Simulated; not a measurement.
# [CoBrCl5]3-: geometry, orbitals and charge

What does [CoBrCl5]3- look like as a singlet, and where do its frontier electrons sit?

Computed with an electronic-structure code, Gaussian basis. Level: RKS PBE0-D4/def2-TZVPD.

Levels to be run: relaxation at r2SCAN-D4/def2-SVPD; a single point at PBE0-D4/def2-TZVPD.

2 further runs of the same task are left out: 2 set aside as unsound or not needed. Runs told in other sessions of the task aren't counted.

## (1) Where the work starts

7 atoms, charge -3, spin multiplicity 1.

Atoms are counted from 1 here; the program's logs count them from 0.

Bond lengths: Co1–Br2 2.462 Å, Co1–Cl3 2.377 Å, Co1–Cl4 2.285 Å, Co1–Cl5 2.286 Å, Co1–Cl6 2.286 Å, Co1–Cl7 2.286 Å. Angles: Br2–Co1–Cl3 180.0°, Br2–Co1–Cl4 92.7°, Br2–Co1–Cl5 92.7°, Br2–Co1–Cl6 92.7°, Br2–Co1–Cl7 92.7°, Cl3–Co1–Cl4 87.3°, Cl3–Co1–Cl5 87.3°, Cl3–Co1–Cl6 87.3°, Cl3–Co1–Cl7 87.3°, Cl4–Co1–Cl5 174.6°, Cl4–Co1–Cl6 89.9°, Cl4–Co1–Cl7 89.9°, Cl5–Co1–Cl6 89.9°, Cl5–Co1–Cl7 89.9°, Cl6–Co1–Cl7 174.6°.

Formally the metal is d6. No spin-orbit coupling is included. The ion is computed in the gas phase, without counter-ions or solvent.

The start is a GFN2-xTB (ALPB water) geometry.

## (2) Relaxation at r2SCAN-D4/def2-SVPD

File in.yaml:

```yaml
crystal:
  periodic: [false, false, false]
  atoms:
    - {symbol: Co, position_ang: [-0.000370, -0.000230, 0.049460]}
    - {symbol: Br, position_ang: [-0.019430, -0.011070, 2.511240]}
    - {symbol: Cl, position_ang: [0.018190, 0.010360, -2.327260]}
    - {symbol: Cl, position_ang: [2.283250, 0.005470, -0.040490]}
    - {symbol: Cl, position_ang: [-2.282470, -0.005030, -0.076220]}
    - {symbol: Cl, position_ang: [-0.004900, 2.283200, -0.048280]}
    - {symbol: Cl, position_ang: [0.005740, -2.282700, -0.068450]}
basis:
  gaussian: {orbitals: def2-SVPD}
total_charge: -3
hamiltonian: {xc: r2scan, dispersion: d4}
scf: {lower_state_search: "off"}
output: {orbitals: {seedname: orbitals}}
relax: {f_tol: 0.02, max_steps: 100}
```

The run is started by

```bash
> dft run in.yaml --threads 4 --pin off --events-out ev --progress --plain --max-ram 8704MiB
```

The log of the run, shortened:

```text
Functional definition: r2SCAN
  name "r2SCAN"
  cite "Furness, Kaplan, Ning, Perdew & Sun, J. Phys. Chem. Lett. 11, 8208 (2020) doi:10.1021/acs.jpclett.0c02405"
  cite "Furness, Kaplan, Ning, Perdew & Sun, J. Phys. Chem. Lett. 11, 9248 (2020) doi:10.1021/acs.jpclett.0c03077"
  parent r2scan
[...]
2204 factors; their error is unknown
[...]
mean field -170254.28607454 eV, -6256.7296107394 hartree, gradient 1.8e-6 eV, S^2 0.000000; 0 other end points of the search recorded, 0 dependent functions left out
[...]
reference -170254.28608725 eV, -6256.7296112066 hartree; 75, 75 occupied and 135, 135 virtual orbitals, 2204 factors
relax step   1: F+E_penalty+E_count = -170254.40837484 eV  Δ(F+E_penalty+E_count) = +0.000e0 eV  max|allowed force component| = 9.960e-1 eV/Å  Δτ_max = 0.0000 Å  (46 SCF iters, accepted)
[...]
relax step   4: F+E_penalty+E_count = -170254.55654067 eV  Δ(F+E_penalty+E_count) = -1.885e-3 eV  max|allowed force component| = 7.516e-2 eV/Å  Δτ_max = 0.0097 Å  (24 SCF iters, accepted)
[...]
relax step   5: F+E_penalty+E_count = -170254.55707453 eV  Δ(F+E_penalty+E_count) = -5.339e-4 eV  max|allowed force component| = 3.020e-3 eV/Å  Δτ_max = 0.0106 Å  (23 SCF iters, accepted)
Total energy: -170254.55708768 eV, -6256.7395702886 hartree
Atom 0 at     0.000272     0.000165    -0.039460 Å, force     0.000283     0.000077    -0.001886 eV/Å
Atom 1 at    -0.019584    -0.011201     2.538752 Å, force    -0.000477    -0.000129     0.003020 eV/Å
Atom 2 at     0.018602     0.010587    -2.390581 Å, force     0.000121     0.000031     0.000270 eV/Å
Atom 3 at     2.354706     0.005525    -0.008680 Å, force    -0.000748    -0.000012    -0.000667 eV/Å
Atom 4 at    -2.354369    -0.005295    -0.045676 Å, force     0.000916    -0.000010    -0.000035 eV/Å
Atom 5 at    -0.005301     2.354696    -0.016753 Å, force    -0.000045    -0.000812    -0.000434 eV/Å
Atom 6 at     0.005683    -2.354478    -0.037602 Å, force    -0.000049     0.000855    -0.000269 eV/Å
Dipole moment:    -0.005135    -0.002952     0.671939 e Å
Checks for a lower state left out: stability, starts, cluster_reference, orbital_swaps, neighbouring_geometries, increment
```

Wall time 17 s (4 threads of Intel Xeon 6975P-C, shared host).

Relaxation path:

| step | energy from step 1 (eV) | largest force component (eV/Å) |
| --- | --- | --- |
| 1 | 0.0000 | 0.9960 |
| 2 | -0.1131 | 0.2649 |
| 3 | -0.1463 | 0.1643 |
| 4 | -0.1482 | 0.0752 |
| 5 | -0.1487 | 0.0030 |

Distances of close pairs at the start and the end, largest changes first:

| bond | before (Å) | after (Å) | change (Å) |
| --- | --- | --- | --- |
| Co1–Br2 | 2.462 | 2.578 | +0.116 |
| Co1–Cl4 | 2.285 | 2.355 | +0.069 |
| Co1–Cl7 | 2.286 | 2.355 | +0.069 |
| Co1–Cl6 | 2.286 | 2.355 | +0.069 |
| Co1–Cl5 | 2.286 | 2.355 | +0.069 |
| Co1–Cl3 | 2.377 | 2.351 | -0.026 |

Bonds by kind at the end (by distance):

| bond | count | shortest (Å) | longest (Å) |
| --- | --- | --- | --- |
| Cl–Co | 5 | 2.351 | 2.355 |
| Br–Co | 1 | 2.578 | 2.578 |

## (3) Single point, PBE0-D4/def2-TZVPD

start.molden holds the orbitals of an earlier run on this state, given as this run's starting guess.

File in.yaml:

```yaml
crystal:
  periodic: [false, false, false]
  atoms:
    - {symbol: Co, position_ang: [0.000272, 0.000165, -0.039460]}
    - {symbol: Br, position_ang: [-0.019584, -0.011201, 2.538752]}
    - {symbol: Cl, position_ang: [0.018602, 0.010587, -2.390581]}
    - {symbol: Cl, position_ang: [2.354706, 0.005525, -0.008680]}
    - {symbol: Cl, position_ang: [-2.354369, -0.005295, -0.045676]}
    - {symbol: Cl, position_ang: [-0.005301, 2.354696, -0.016753]}
    - {symbol: Cl, position_ang: [0.005683, -2.354478, -0.037602]}
basis:
  gaussian: {orbitals: def2-TZVPD, initial_orbitals: start.molden}
total_charge: -3
hamiltonian: {xc: pbe0, dispersion: d4}
scf: {omitted_lower_state_checks: [starts]}
output: {orbitals: {seedname: orbitals}}
```

Launched as before.

The log of the run:

```text
Functional definition: PBE0
  name "PBE0"
  cite "Adamo & Barone, J. Chem. Phys. 110, 6158 (1999) doi:10.1063/1.478522"
  cite "Perdew, Burke & Ernzerhof, Phys. Rev. Lett. 77, 3865 (1996) doi:10.1103/PhysRevLett.77.3865"
  parent pbe
  parameter a = 0.25
  parameter kappa = 0.804
  parameter beta = 0.06672455060314922
  exchange = (1 - a)*pbe_x(kappa = kappa, mu = beta*pi^2/3) + a*exact_x
  correlation = pbe_c(beta = beta)
these checks for a lower state are left out or cut short: starts
2577 factors; their error is unknown
mean field evaluation 1: about -170251.0956 eV, gradient 2.5e2 eV
mean field evaluation 2: about -170255.5992 eV, gradient 6.5e0 eV
mean field evaluation 4: about -170256.3269 eV, gradient 3.9e-1 eV
mean field evaluation 8: about -170256.3271 eV, gradient 9.8e-6 eV
mean field -170256.32710715 eV, -6256.8046173045 hartree, gradient 9.8e-6 eV, S^2 0.000000; 0 other end points of the search recorded, 0 dependent functions left out
reference -170256.32714374 eV, -6256.8046186490 hartree; 75, 75 occupied and 260, 260 virtual orbitals, 2577 factors
Total energy: -170256.77232511 eV, -6256.8209787626 hartree
Checks for a lower state left out: starts
```

Run time: 13 s. Hardware: 4 threads of Intel Xeon 6975P-C, shared host; peak memory 2.6 GiB.

From the report: HOMO 4.15 eV, LUMO 7.69 eV. Doubts: highest occupied level lies above zero.

Mulliken charges, from this run's orbitals:

| atom | value (e) |
| --- | --- |
| Co1 | 0.61 |
| Br2 | -0.67 |
| Cl3 | -0.59 |
| Cl4 | -0.59 |
| Cl5 | -0.59 |
| Cl6 | -0.59 |
| Cl7 | -0.59 |

Largest Mayer bond orders: Co1–Cl4 0.60; Co1–Cl5 0.60; Co1–Cl6 0.60; Co1–Cl7 0.60; Co1–Cl3 0.56; Co1–Br2 0.48.

## (4) Outcome

| quantity | value |
| --- | --- |
| point group | C4v |
| near neighbours of the metal | Br 2.58, Cl 2.35, Cl 2.35, Cl 2.35, Cl 2.35, Cl 2.35 Å |
| HOMO, LUMO at PBE0-D4/def2-TZVPD | 4.15, 7.69 eV |
| charge on the metal (Mulliken, PBE0-D4/def2-TZVPD) | +0.61 e |

What this shows: The molecule keeps its bonding pattern by the stored test; the atoms moved 0.07 Å (rms). The metal has 6 near neighbours by the distance rule, from 2.35 to 2.58 Å. The Mulliken charge of the metal, +0.61 e, depends on the basis and isn't its oxidation state. No usable vibrations, so a minimum isn't proven. Doubts on the single point: highest occupied level lies above zero. Whether this spin is the lowest isn't tested here.

A small anion of this charge may not be bound in the gas phase; the finite basis can hold electrons that would leave.
